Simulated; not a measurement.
# F in [He] 2s2 2p5: an all-electron calculation

Aim: the levels, the sizes of the orbitals and the parts of the energy of neutral fluorine.

Program: a radial shooting solver on a logarithmic mesh, Libxc functionals. Level of theory: non-relativistic Kohn-Sham, r2SCAN, spin-polarised, spherical densities, point nucleus; open shells are filled with parallel spins first. These are calculated values, not measurements, unless marked.

## Step 1: What is computed

| Property | Result |
| --- | --- |
| element | fluorine (Z = 9) |
| charge | 0 |
| electrons | 9 |
| configuration | [He] 2s2 2p5 |

Outer shells as boxes (Hund's rule):

F
```
[He] core
2s [↑↓]
2p [↑↓][↑↓][↑ ]
```

## Step 2: The run

Input:

```text
Z 9
configuration [He] 2s2 2p5
relativity non-relativistic
functional r2scan,r2scan
spin polarised
nucleus point
```

**Question.** What will this run give?

The runs gave:

```
                        quantity                     value
                    total energy         -99.70314 hartree
exchange-correlation share of it                   10.31 %
                            −T/E                    0.9975
          highest occupied level       2p down, -10.367 eV
    most extended occupied level  2p down, <r> = 1.13 bohr
 radius at density 0.001 e/bohr³                 3.09 bohr
    maxima of the radial density                         2
         ionisation energy, NIST          17.423 (exp.) eV
```

What this shows: The radial density shows 2 maxima for 2 occupied principal shells. −T/E = 0.9975, near the virial value of 1. The top level binds by 10.367 eV, 60 % of the NIST ionisation energy of 17.423 eV; the potential of a semilocal functional falls off too fast, so its top eigenvalue is too shallow. Open shells are spherical and high-spin; term and fine-structure splittings are not resolved.

**Sources of the measured values.**

From NIST: ionisation energy of F 17.4228 eV.

Time and hardware: the run behind this took 0.07 s of wall time on one thread (processor not recorded).
